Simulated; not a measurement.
# B3C2Br: from a guess to a relaxed structure, part 3 of 3

Where does this trial cell of B3C2Br go when cell and atoms are let free?

DFT PBE, scalar-relativistic, plane waves, PAW. Earlier steps stand in the parts before.

## (6) Full relaxation

The end of the coarse run is made exact in the group found at a tolerance of 0.06 Å and reduced to its primitive cell.

input.yaml

```yaml
crystal:
  lattice:
    - [3.402543677, 0.0, 0.0]
    - [-1.7012718385, 2.9466892618, 0.0]
    - [0.0, 0.0, 6.9064515437]
  atoms:
    - { symbol: B, position: [0.0, 0.0, 0.5] }
    - { symbol: B, position: [0.3333333333, 0.6666666667, 0.0] }
    - { symbol: B, position: [0.3333333333, 0.6666666667, 0.5] }
    - { symbol: C, position: [0.6666666667, 0.3333333333, 0.3934895269] }
    - { symbol: C, position: [0.6666666667, 0.3333333333, 0.6065104731] }
    - { symbol: Br, position: [0.0, 0.0, 0.0] }
basis:
  ecutwfc: 420
kpoints:
  mp_grid: { grid: [12, 12, 6] }
hamiltonian:
  xc: pbe
scf:
  occupations: { method: gaussian, width: 0.1 }
output:
  forces: true
  stress: true
  eigenvalues: true
relax:
  adjacent_minimum: "off"
  f_tol: 0.01
  max_steps: 80
  cell: { stress_tol: 0.05 }
```

Command:

```
dft run input.yaml --threads 1 --pin off --max-ram 2560MiB --backend cpu --events-out ev --progress --plain --runs-dir out
```

Standard output:

```text
Warning: RAYON_NUM_THREADS=1 ignored (pool sized by the plan → 1); use --threads N
Engine: dft, aarch64-unknown-linux-gnu
Pseudopotentials: kind: paw
Pseudopotential: B, paw, valence charge 3, recommended cutoff 420 eV (normal), B.paw
Pseudopotential: C, paw, valence charge 4, recommended cutoff 420 eV (normal), C.paw
Pseudopotential: Br, paw, valence charge 7, recommended cutoff 420 eV (normal), Br.paw
Functional definition: PBE
  parameter kappa = 0.804
  parameter beta = 0.06672455060314922
  exchange = pbe_x(kappa = kappa, mu = beta*pi^2/3)
  correlation = pbe_c(beta = beta)
Crystal: 6 atoms, lattice volume = 69.246 Å³
Basis set: ecut = 420 eV, 1355 PW (Γ), exchange–correlation on 48×48×96 points (8 copies of the dense FFT grid, shifted against one another)
Bands: 18, of which v1, the nominal top of the filled ones, is band 12 counted from 1 (11 counted from 0)
Symmetry: 12 space group operations
Space group: P-6m2 (ITA 187), of the structure as read, at distance tolerance 4.1e-5 Å
k-points: 76 of 864 (time reversal used)
Non-local potential: B, projectors of the file, l = 0: 2, l = 1: 2, l = 2: 1
Non-local potential: C, projectors of the file, l = 0: 2, l = 1: 2, l = 2: 1
Non-local potential: Br, projectors of the file, l = 0: 2, l = 1: 2, l = 2: 2
PAW form: soft (Blöchl's): semilocal exchange-correlation on the pseudo side does not see the compensation charge
PAW one-centre angular grid: B, 110 points (default); XC on 64 Gauss nodes
PAW one-centre angular grid: C, 110 points (default); XC on 64 Gauss nodes
PAW one-centre angular grid: Br, 110 points (default); XC on 64 Gauss nodes
Initial density: superposition of atomic densities (neutral atoms: chi_scale 0, normalization atom), corrected by the library's trained network
Initial wavefunctions: pseudopotential atomic-orbital guess
Functional: x = pbe(κ = 0.804, μ = 0.2195149727645171), c = pbe(β = 0.06672455060314922)
SCF iter   1: F=—  HF=-3738.003024 eV  |F-HF|=—  |Δ(HF+E_count)|=         —  Δρ=2.37e-2  dr2=2.16e0  ethr=1.77e-3  ⟨swp⟩=6.1  Hψ=7953  notcnv=0
preconditioner: auto → Kerker (q_TF=auto, 2.287 Å⁻¹)  [metal: Δε(μ)=0.038 eV  Ē_g=10.397 eV  σ=0.100 eV  W_gap=0.21  n_scr=10 (ndim 8)  ℏωp=21.9 eV  f_vac=0.000  D(μ)=2.72/eV (n_scr^D=22)]
SCF iter   2: F=—  HF=-3737.861101 eV  |F-HF|=—  |Δ(HF+E_count)|=   1.42e-1  Δρ=1.25e-2  dr2=7.38e-1  ethr=1.77e-3  ⟨swp⟩=1.0  Hψ=1978  notcnv=0
SCF iter   3: F=—  HF=-3737.811498 eV  |F-HF|=—  |Δ(HF+E_count)|=   4.96e-2  Δρ=7.04e-3  dr2=1.39e-1  ethr=1.77e-3  ⟨swp⟩=1.3  Hψ=1412  notcnv=0  defer=3
SCF iter   4: F=—  HF=-3737.803743 eV  |F-HF|=—  |Δ(HF+E_count)|=   7.76e-3  Δρ=1.52e-3  dr2=1.14e-2  ethr=5.79e-4  ⟨swp⟩=1.1  Hψ=1947  notcnv=0  defer=54
SCF iter   5: F=—  HF=-3737.803128 eV  |F-HF|=—  |Δ(HF+E_count)|=   6.14e-4  Δρ=1.06e-3  dr2=6.64e-3  ethr=4.76e-5  ⟨swp⟩=1.5  Hψ=1378  notcnv=0  defer=54
SCF iter   6: F=—  HF=-3737.802732 eV  |F-HF|=—  |Δ(HF+E_count)|=   3.97e-4  Δρ=3.89e-4  dr2=8.46e-4  ethr=2.77e-5  ⟨swp⟩=1.4  Hψ=1321  notcnv=0  defer=54
SCF iter   7: F=—  HF=-3737.802676 eV  |F-HF|=—  |Δ(HF+E_count)|=   5.55e-5  Δρ=3.35e-5  dr2=5.04e-6  ethr=3.53e-6  ⟨swp⟩=1.5  Hψ=1344  notcnv=0  defer=54
SCF iter   8: F=—  HF=-3737.802689 eV  |F-HF|=—  |Δ(HF+E_count)|=   1.25e-5  Δρ=1.25e-5  dr2=5.40e-7  ethr=2.10e-8  ⟨swp⟩=2.2  Hψ=2098  notcnv=0  defer=53
SCF iter   9: F=-3737.802689 eV  HF=-3737.802689 eV  |F-HF|=4.14e-8  |Δ(HF+E_count)|=   4.48e-9  Δρ=3.59e-6  dr2=4.60e-8  ethr=4.17e-10  ⟨swp⟩=10.5  Hψ=7118  notcnv=0
SCF 1 converged in 9 iterations: F = -3737.802689 eV  dr2 = 4.60e-8
relax step   1: F+E_penalty+E_count = -3737.80268854 eV  Δ(F+E_penalty+E_count) = +0.000e0 eV  max|allowed force component| = 3.098e-1 eV/Å  Δτ_max = 0.0000 Å  P = +2.014 GPa  Ω = 69.246 Å³  (9 SCF iters, dr2 threshold 1.00e-7 eV, accepted)
Crystal: 6 atoms, lattice volume = 69.908 Å³
Initial density: handed on by an earlier stage of this run
Initial wavefunctions: those handed on with the density
iter 1 solved again at ethr=1.67e-4 eV; its pass at ethr=3.10e-3 eV (dr2=4.00e-2 eV) is discarded
SCF iter   1: F=—  HF=-3737.811298 eV  |F-HF|=—  |Δ(HF+E_count)|=         —  Δρ=2.73e-3  dr2=3.96e-2  ethr=1.67e-4  ⟨swp⟩=1.0  Hψ=8025  notcnv=0
preconditioner: auto → Kerker (q_TF=auto, 2.283 Å⁻¹)  [metal: Δε(μ)=0.002 eV  Ē_g=10.316 eV  σ=0.100 eV  W_gap=0.01  n_scr=10 (ndim 8)  ℏωp=21.8 eV  f_vac=0.000  D(μ)=3.52/eV (n_scr^D=36)]
SCF iter   2: F=—  HF=-3737.809137 eV  |F-HF|=—  |Δ(HF+E_count)|=   2.16e-3  Δρ=1.08e-3  dr2=6.31e-3  ethr=1.65e-4  ⟨swp⟩=1.0  Hψ=1368  notcnv=0
SCF iter   3: F=—  HF=-3737.808635 eV  |F-HF|=—  |Δ(HF+E_count)|=   5.02e-4  Δρ=3.58e-4  dr2=1.03e-4  ethr=2.63e-5  ⟨swp⟩=1.2  Hψ=1383  notcnv=0
SCF iter   4: F=—  HF=-3737.808610 eV  |F-HF|=—  |Δ(HF+E_count)|=   2.48e-5  Δρ=7.19e-5  dr2=8.73e-6  ethr=4.30e-7  ⟨swp⟩=2.1  Hψ=2234  notcnv=0
iter 5 did not close the SCF: its close was put off for the readings that it lacked (scf_convergence_deferred on its scf_iter line)
SCF iter   5: F=-3737.808610 eV  HF=-3737.808610 eV  |F-HF|=1.61e-7  |Δ(HF+E_count)|=   1.87e-7  Δρ=2.13e-5  dr2=3.22e-7  ethr=3.64e-8  ⟨swp⟩=2.0  Hψ=1780  notcnv=0
SCF iter   6: F=-3737.808610 eV  HF=-3737.808610 eV  |F-HF|=5.36e-9  |Δ(HF+E_count)|=   2.16e-7  Δρ=5.09e-6  dr2=1.95e-8  ethr=1.34e-9  ⟨swp⟩=3.7  Hψ=6316  notcnv=0
SCF 2 converged in 6 iterations: F = -3737.808610 eV  dr2 = 1.95e-8
relax step   2: F+E_penalty+E_count = -3737.80861028 eV  Δ(F+E_penalty+E_count) = -5.922e-3 eV  max|allowed force component| = 1.868e-1 eV/Å  Δτ_max = 0.0000 Å  P = +1.281 GPa  Ω = 69.908 Å³  energy of the carried Pulay correction = -8.579e-4 eV  (6 SCF iters, dr2 threshold 6.00e-7 eV, accepted)
Crystal: 6 atoms, lattice volume = 70.650 Å³
iter 1 solved again at ethr=1.44e-4 eV; its pass at ethr=3.10e-3 eV (dr2=3.45e-2 eV) is discarded
SCF iter   1: F=—  HF=-3737.816359 eV  |F-HF|=—  |Δ(HF+E_count)|=         —  Δρ=2.97e-3  dr2=3.39e-2  ethr=1.44e-4  ⟨swp⟩=1.0  Hψ=8506  notcnv=0
preconditioner: auto → Kerker (q_TF=auto, 2.279 Å⁻¹)  [metal: Δε(μ)=0.028 eV  Ē_g=10.200 eV  σ=0.100 eV  W_gap=0.16  n_scr=10 (ndim 8)  ℏωp=21.6 eV  f_vac=0.000  D(μ)=3.56/eV (n_scr^D=36)]
SCF iter   2: F=—  HF=-3737.813939 eV  |F-HF|=—  |Δ(HF+E_count)|=   2.42e-3  Δρ=1.44e-3  dr2=6.53e-3  ethr=1.41e-4  ⟨swp⟩=1.0  Hψ=1368  notcnv=0
SCF iter   3: F=—  HF=-3737.813081 eV  |F-HF|=—  |Δ(HF+E_count)|=   8.57e-4  Δρ=4.28e-4  dr2=1.87e-4  ethr=2.72e-5  ⟨swp⟩=1.1  Hψ=1375  notcnv=0
SCF iter   4: F=—  HF=-3737.813034 eV  |F-HF|=—  |Δ(HF+E_count)|=   4.77e-5  Δρ=9.32e-5  dr2=2.15e-5  ethr=7.80e-7  ⟨swp⟩=2.1  Hψ=2200  notcnv=0
SCF iter   5: F=—  HF=-3737.813034 eV  |F-HF|=—  |Δ(HF+E_count)|=   4.68e-9  Δρ=2.90e-5  dr2=1.00e-6  ethr=8.97e-8  ⟨swp⟩=1.5  Hψ=1638  notcnv=0
SCF iter   6: F=-3737.813034 eV  HF=-3737.813034 eV  |F-HF|=1.22e-8  |Δ(HF+E_count)|=   3.00e-7  Δρ=6.36e-6  dr2=3.05e-8  ethr=2.50e-9  ⟨swp⟩=7.0  Hψ=7437  notcnv=0
SCF 3 converged in 6 iterations: F = -3737.813034 eV  dr2 = 3.05e-8
relax step   3: F+E_penalty+E_count = -3737.81303403 eV  Δ(F+E_penalty+E_count) = -4.424e-3 eV  max|allowed force component| = 4.053e-2 eV/Å  Δτ_max = 0.0054 Å  P = +0.080 GPa  Ω = 70.650 Å³  energy of the carried Pulay correction = -1.809e-3 eV  (6 SCF iters, dr2 threshold 6.00e-7 eV, accepted)
Crystal: 6 atoms, lattice volume = 70.973 Å³
iter 1 solved again at ethr=2.71e-5 eV; its pass at ethr=3.10e-3 eV (dr2=6.51e-3 eV) is discarded
SCF iter   1: F=—  HF=-3737.813133 eV  |F-HF|=—  |Δ(HF+E_count)|=         —  Δρ=1.19e-3  dr2=6.43e-3  ethr=2.71e-5  ⟨swp⟩=1.0  Hψ=7873  notcnv=0
preconditioner: auto → Kerker (q_TF=auto, 2.277 Å⁻¹)  [metal: Δε(μ)=0.031 eV  Ē_g=10.181 eV  σ=0.100 eV  W_gap=0.17  n_scr=10 (ndim 8)  ℏωp=21.6 eV  f_vac=0.000  D(μ)=3.78/eV (n_scr^D=36)]
SCF iter   2: F=—  HF=-3737.812806 eV  |F-HF|=—  |Δ(HF+E_count)|=   3.27e-4  Δρ=4.78e-4  dr2=1.06e-3  ethr=2.68e-5  ⟨swp⟩=1.0  Hψ=1368  notcnv=0
SCF iter   3: F=—  HF=-3737.812739 eV  |F-HF|=—  |Δ(HF+E_count)|=   6.73e-5  Δρ=1.41e-4  dr2=1.32e-5  ethr=4.40e-6  ⟨swp⟩=1.0  Hψ=1368  notcnv=0
SCF iter   4: F=—  HF=-3737.812747 eV  |F-HF|=—  |Δ(HF+E_count)|=   7.79e-6  Δρ=2.73e-5  dr2=1.52e-6  ethr=5.50e-8  ⟨swp⟩=2.1  Hψ=2107  notcnv=0
iter 5 did not close the SCF: its close was put off for the readings that it lacked (scf_convergence_deferred on its scf_iter line)
SCF iter   5: F=-3737.812747 eV  HF=-3737.812747 eV  |F-HF|=1.93e-8  |Δ(HF+E_count)|=   5.38e-8  Δρ=9.70e-6  dr2=6.07e-8  ethr=6.32e-9  ⟨swp⟩=1.8  Hψ=1663  notcnv=0
SCF iter   6: F=-3737.812747 eV  HF=-3737.812747 eV  |F-HF|=9.59e-10  |Δ(HF+E_count)|=   3.43e-8  Δρ=2.16e-6  dr2=3.85e-9  ethr=2.53e-10  ⟨swp⟩=3.3  Hψ=5864  notcnv=0
SCF 4 converged in 6 iterations: F = -3737.812747 eV  dr2 = 3.85e-9
relax step   4: F+E_penalty+E_count = -3737.81274697 eV  Δ(F+E_penalty+E_count) = +2.871e-4 eV  max|allowed force component| = 1.125e-2 eV/Å  Δτ_max = 0.0031 Å  P = -0.022 GPa  Ω = 70.973 Å³  energy of the carried Pulay correction = -2.219e-3 eV  (6 SCF iters, dr2 threshold 1.03e-7 eV, accepted)
Crystal: 6 atoms, lattice volume = 70.911 Å³
iter 1 solved again at ethr=2.06e-6 eV; its pass at ethr=3.10e-3 eV (dr2=4.93e-4 eV) is discarded
SCF iter   1: F=—  HF=-3737.812857 eV  |F-HF|=—  |Δ(HF+E_count)|=         —  Δρ=3.33e-4  dr2=4.98e-4  ethr=2.06e-6  ⟨swp⟩=1.0  Hψ=7780  notcnv=0
preconditioner: auto → Kerker (q_TF=auto, 2.278 Å⁻¹)  [metal: Δε(μ)=0.011 eV  Ē_g=10.180 eV  σ=0.100 eV  W_gap=0.06  n_scr=10 (ndim 8)  ℏωp=21.6 eV  f_vac=0.000  D(μ)=4.00/eV (n_scr^D=36)]
SCF iter   2: F=—  HF=-3737.812836 eV  |F-HF|=—  |Δ(HF+E_count)|=   2.11e-5  Δρ=1.29e-4  dr2=7.20e-5  ethr=2.06e-6  ⟨swp⟩=1.0  Hψ=1368  notcnv=0
SCF iter   3: F=—  HF=-3737.812844 eV  |F-HF|=—  |Δ(HF+E_count)|=   8.38e-6  Δρ=3.44e-5  dr2=8.05e-7  ethr=3.00e-7  ⟨swp⟩=1.0  Hψ=1368  notcnv=0
SCF iter   4: F=—  HF=-3737.812844 eV  |F-HF|=—  |Δ(HF+E_count)|=   5.26e-7  Δρ=6.89e-6  dr2=4.32e-8  ethr=3.35e-9  ⟨swp⟩=2.2  Hψ=2047  notcnv=0
iter 5 did not close the SCF: its close was put off for the readings that it lacked (scf_convergence_deferred on its scf_iter line)
SCF iter   5: F=-3737.812844 eV  HF=-3737.812844 eV  |F-HF|=7.37e-10  |Δ(HF+E_count)|=   3.19e-9  Δρ=2.24e-6  dr2=4.52e-9  ethr=1.80e-10  ⟨swp⟩=2.3  Hψ=2179  notcnv=0
SCF iter   6: F=-3737.812844 eV  HF=-3737.812844 eV  |F-HF|=5.91e-11  |Δ(HF+E_count)|=  3.28e-10  Δρ=5.66e-7  dr2=3.24e-10  ethr=1.88e-11  ⟨swp⟩=2.9  Hψ=5305  notcnv=0
SCF 5 converged in 6 iterations: F = -3737.812844 eV  dr2 = 3.24e-10
relax step   5: F+E_penalty+E_count = -3737.81284386 eV  Δ(F+E_penalty+E_count) = -9.689e-5 eV  max|allowed force component| = 5.752e-3 eV/Å  Δτ_max = 0.0005 Å  P = -0.006 GPa  Ω = 70.911 Å³  energy of the carried Pulay correction = -2.142e-3 eV  (6 SCF iters, dr2 threshold 2.02e-8 eV, accepted)
Initial wavefunctions: pseudopotential atomic-orbital guess (no wavefunctions were taken with the density)
iter 1 solved again at ethr=4.97e-6 eV; its pass at ethr=3.10e-3 eV (dr2=1.19e-3 eV) is discarded
SCF iter   1: F=—  HF=-3737.815153 eV  |F-HF|=—  |Δ(HF+E_count)|=         —  Δρ=7.30e-5  dr2=7.55e-7  ethr=4.97e-6  ⟨swp⟩=3.3  Hψ=11428  notcnv=0
eigensolver tolerance schedule: the retry pair's looser diagonalisation over-reported the residual by 1577.79 of it (diagonalisation noise at an unbounded share of the residual, at the tolerance the schedule requests for it); recorded, not acted on — ethr = c·dr2/N_el stays at c = 1.0e-1
preconditioner: auto → Kerker (q_TF=auto, 2.278 Å⁻¹)  [metal: Δε(μ)=0.010 eV  Ē_g=10.180 eV  σ=0.100 eV  W_gap=0.06  n_scr=10 (ndim 8)  ℏωp=21.6 eV  f_vac=0.000  D(μ)=3.96/eV (n_scr^D=36)]
SCF iter   2: F=—  HF=-3737.815165 eV  |F-HF|=—  |Δ(HF+E_count)|=   1.23e-5  Δρ=3.89e-5  dr2=1.48e-7  ethr=3.15e-9  ⟨swp⟩=3.3  Hψ=2920  notcnv=0
SCF iter   3: F=—  HF=-3737.815166 eV  |F-HF|=—  |Δ(HF+E_count)|=   6.97e-7  Δρ=4.31e-6  dr2=2.30e-9  ethr=6.16e-10  ⟨swp⟩=2.0  Hψ=2206  notcnv=0
SCF iter   4: F=—  HF=-3737.815166 eV  |F-HF|=—  |Δ(HF+E_count)|=   6.92e-9  Δρ=5.63e-7  dr2=1.48e-10  ethr=9.57e-12  ⟨swp⟩=2.0  Hψ=2263  notcnv=0
iter 5 did not close the SCF: its close was put off for the readings that it lacked (scf_convergence_deferred on its scf_iter line)
SCF iter   5: F=-3737.815166 eV  HF=-3737.815166 eV  |F-HF|=2.73e-12  |Δ(HF+E_count)|=  3.55e-11  Δρ=8.78e-8  dr2=8.01e-12  ethr=1.00e-12  ⟨swp⟩=2.2  Hψ=2178  notcnv=0
SCF iter   6: F=-3737.815166 eV  HF=-3737.815166 eV  |F-HF|=0.00e0  |Δ(HF+E_count)|=  4.55e-13  Δρ=2.67e-8  dr2=9.44e-13  ethr=1.00e-12  ⟨swp⟩=3.4  Hψ=5151  notcnv=0
SCF 6 converged in 6 iterations: F = -3737.815166 eV  dr2 = 9.44e-13
relax step   6: F+E_penalty+E_count = -3737.81516613 eV  Δ(F+E_penalty+E_count) = -2.322e-3 eV  max|allowed force component| = 5.211e-3 eV/Å  Δτ_max = 0.0000 Å  P = +0.038 GPa  Ω = 70.911 Å³  stress off target by 3.95e-2 GPa  SCF on the basis re-selected at this cell (its energy is not comparable with the rows above)  (6 SCF iters)
basis re-selected at this cell: Δ(F+E_penalty+E_count) = -2.322e-3 eV, ΔP = +0.044 GPa vs the last step (what re-selecting the basis moved, of the pressure what is left beyond the Pulay correction that the steps carried, after the strain that the cell walked since its last selection, with what the two solves' SCF thresholds leave and, on support functions, any second-order correction that the steps lacked; it is no measure of the basis error at this ecutwfc). This SCF's stress stands 3.95e-2 GPa from its target on what of the cell is left free (relax.cell.stress_tol is 5.00e-2 GPa) and its largest allowed force component is 5.21e-3 eV/Å (relax.f_tol is 1.00e-2 eV/Å): within both
SCF converged after 6 iterations
Free energy (F): -3737.815166 eV
Harris-Foulkes:  -3737.815166 eV  (|F-HF|=0.00e0)
Internal energy: -3737.795371 eV  (E = F + TS)
E sigma→0 (E₀):  -3737.805269 eV
Entropy (-TS):   -0.019795 eV (-3.299 meV/atom)
Fermi energy:    7.198181 eV
--- Per-component energies (eV) ---
  E_band       = -5.516358
  E_kinetic    = 425.577354
  E_local      = -523.582099  (includes V_loc(G=0)·N_el)
  E_nonlocal   = 165.724146
  E_hartree    = 140.627640
  E_xc         = -447.525291
  E_vxc        = -324.956249  (∫ρ·V_xc dr)
  E_paw        = -2678.297872  (= ΣΔE_a)
  E_vpaw       = -29.534805  (= ΣTr[D̂ρ^β])
  E_aug_tail   = 0.000001  (compensation charges beyond the density's cutoff)
  E_ewald      = -820.319251
  E_smearing   = -0.019795  (= −TS)
  E_closure    = -0.000000  (closes the sum)
  Σ components = -3737.815166   (vs F -3737.815166, Δ=0.00e0)
--- Forces (eV/Å), atoms counted from 1 ---
  atom   1  B      0.00000000     0.00000000    -0.00000000
  atom   2  B     -0.00000000     0.00000000    -0.00000000
  atom   3  B      0.00000000     0.00000000     0.00000000
  atom   4  C      0.00000000     0.00000000     0.00521115
  atom   5  C     -0.00000000    -0.00000000    -0.00521115
  atom   6  Br     0.00000000    -0.00000000     0.00000000
  max |Σ_I F_I| component: 3.01e-16 eV/Å
--- Stress (GPa, compression-positive) ---
        0.039522      -0.000000      -0.000000
       -0.000000       0.039522      -0.000000
       -0.000000      -0.000000       0.033731
  P = ⅓ Tr σ = 0.0376 GPa (0.376 kbar)
--- Band table (eV; the first three rows and the last of 76) ---
  k-point 0: bands = ["-12.5884", "-9.9389", "-1.8232", "0.7926", "0.7926", "1.3926", "2.5471", "2.6926", "2.6926", "5.0774", "5.4613", "5.4613", "6.0626", "8.4094", "8.4094", "9.8688", "9.8688", "10.1131"]
  k-point 1: bands = ["-12.5867", "-9.9452", "-1.7011", "0.7929", "0.7929", "0.9929", "2.6931", "2.6931", "2.7580", "5.1987", "5.4598", "5.4598", "6.0799", "8.3819", "8.3819", "9.9080", "9.9080", "10.1082"]
  k-point 2: bands = ["-12.5833", "-9.9576", "-1.3744", "0.3062", "0.7937", "0.7937", "2.6941", "2.6941", "2.9853", "5.4285", "5.4568", "5.4568", "6.1352", "8.3307", "8.3307", "9.9840", "9.9840", "10.1002"]
  k-point 75: bands = ["-11.2851", "-8.2982", "-3.7905", "-2.7439", "-2.7263", "-2.4473", "1.4405", "2.3847", "4.9080", "5.1688", "5.2313", "6.5670", "7.9653", "10.1783", "10.1905", "10.5607", "10.9028", "13.5179"]
--- Relaxed structure (5 steps of the walk, 5 accepted, 1 SCFs on fresh bases) ---
  F+E_penalty+E_count = -3737.81516613 eV   max|allowed force component| = 5.211e-3 eV/Å   (the final SCF, on the basis selected at the relaxed cell)
  cell:  # Å, volume = 70.9114 Å³
    - [3.4380835486407393, -3.4043842624271404e-33, 0.0]
    - [-1.7190417743203696, 2.977467693456232, 7.326335234698051e-19]
    - [0.0, 1.7171467635752392e-18, 6.927113140765167]
  atoms:
    - { symbol: B, position: [-6.500013562306921e-34, 7.063348071040187e-32, 0.5] }
    - { symbol: B, position: [0.33333333333333337, 0.6666666666666667, -2.0931195817435148e-20] }
    - { symbol: B, position: [0.33333333333333337, 0.6666666666666667, 0.5] }
    - { symbol: C, position: [0.6666666666666667, 0.33333333333333337, 0.3930925838416667] }
    - { symbol: C, position: [0.6666666666666667, 0.33333333333333337, 0.6069074161583333] }
    - { symbol: Br, position: [-5.566709213292388e-32, -1.287426442367759e-31, -2.0931195817436593e-20] }
```

Run time: 50 s. Hardware: 1 thread of Arm Neoverse V2, shared host; peak memory 0.4 GiB.

The steps of the relaxation:

```csv
step,E - E(step 1) (eV/cell),largest force component (eV/Å),pressure (GPa),volume (Å³)
1,0.0000,0.3098,2.01,69.25
2,-0.0059,0.1868,1.28,69.91
3,-0.0103,0.0405,0.08,70.65
4,-0.0101,0.0113,-0.02,70.97
5,-0.0102,0.0058,-0.01,70.91
6,-0.0125,0.0052,0.04,70.91
```

Step 1 is the start. Step 6 repeats the geometry before it on a plane-wave basis chosen anew for that cell, so its energy need not be comparable with the rows above.

|  | before | after | change |
| --- | --- | --- | --- |
| a (Å) | 3.403 | 3.438 | +1.0 % |
| b (Å) | 3.403 | 3.438 | +1.0 % |
| c (Å) | 6.906 | 6.927 | +0.3 % |
| volume (Å³/atom) | 11.54 | 11.82 | +2.4 % |
| shortest distance (Å) | 1.471 | 1.481 | +0.7 % |
| space group (0.01 Å) | P-6m2 | P-6m2 | same |

Forces and stress were held to the start's 12 operations: a distortion of lower symmetry was not tested.

## (7) Changing settings: occupations.method methfessel_paxton, occupations.width 0.001

input.yaml

```yaml
crystal:
  lattice:
    - [3.4380835486, 0.0, 0.0]
    - [-1.7190417743, 2.9774676935, 0.0]
    - [0.0, 0.0, 6.9271131408]
  atoms:
    - { symbol: B, position: [0.0, 0.0, 0.5] }
    - { symbol: B, position: [0.3333333333, 0.6666666667, 0.0] }
    - { symbol: B, position: [0.3333333333, 0.6666666667, 0.5] }
    - { symbol: C, position: [0.6666666667, 0.3333333333, 0.3930925838] }
    - { symbol: C, position: [0.6666666667, 0.3333333333, 0.6069074162] }
    - { symbol: Br, position: [0.0, 0.0, 0.0] }
basis:
  ecutwfc: 420
kpoints:
  mp_grid: { grid: [12, 12, 6] }
hamiltonian:
  xc: pbe
scf:
  occupations: { method: methfessel_paxton, width: 0.001 }
output:
  forces: true
  eigenvalues: true
  stress: true
```

Command:

```
dft run input.yaml --threads 1 --pin off --max-ram 2560MiB --backend cpu --events-out ev --progress --plain --runs-dir out
```

Standard output (excerpt; [...] marks lines left out):

```text
Warning: RAYON_NUM_THREADS=1 ignored (pool sized by the plan → 1); use --threads N
[...]
[... 5 set-up lines as earlier in the session ...]
[...]
Crystal: 6 atoms, lattice volume = 70.911 Å³
[...]
  atom   6  Br     0.00000000     0.00000000     0.00000000
[...]
--- Stress (GPa, compression-positive) ---
        0.011950       0.000000       0.000000
        0.000000       0.011950       0.000000
        0.000000       0.000000       0.181799
  P = ⅓ Tr σ = 0.0686 GPa (0.686 kbar)
--- Band table (eV; the first three rows and the last of 76) ---
  k-point 0: bands = ["-12.5714", "-9.9498", "-1.8250", "0.8099", "0.8099", "1.3988", "2.5371", "2.6830", "2.6830", "5.0793", "5.4455", "5.4455", "6.0656", "8.4248", "8.4248", "9.8632", "9.8632"]
[...]
```

It took 9.3 s on 1 thread of Arm Neoverse V2, shared host; peak memory 0.38 GiB.

```tsv
run	ending	energy change	pressure (GPa)	gap (eV)	force (eV/Å)	cycles	time
step 6	converged	0	0.0	0.00	0.01	-	50 s
variant	converged	+0.2 meV/atom (σ→0)	0.1	0.00	0.03	14	9.3 s
```

Changing the smearing moves the energy by +0.2 meV/atom (σ→0 values), and the largest force goes from 0.01 to 0.03 eV/Å.

## (8) Summary of results

What follows sums up all 3 parts. Changes of volume or cell count from the first structure of part 1.

```
                              quantity                                                                       value
symmetry at the end (tolerance 0.05 Å)                                                 space group P-6m2 (No. 187)
                     conventional cell  a = 3.438 Å, b = 3.438 Å, c = 6.927 Å, α = 90.00°, β = 90.00°, γ = 120.00°
                                volume                                                               11.82 Å³/atom
              energy over the elements                                                               +2.50 eV/atom
                       gap on the mesh                                                                none (metal)
```

**Reading.** The space group P-6m2 (No. 187) is kept, and the volume per atom shrinks by 13.4 % from the first guess. With a positive formation energy it can't be a ground state. No finished test with a distortion of lower symmetry is shown, so the end may be a saddle point. Some metallic runs here have no spin polarisation while others do, so their energies compare only roughly. Other magnetic orders were not searched.
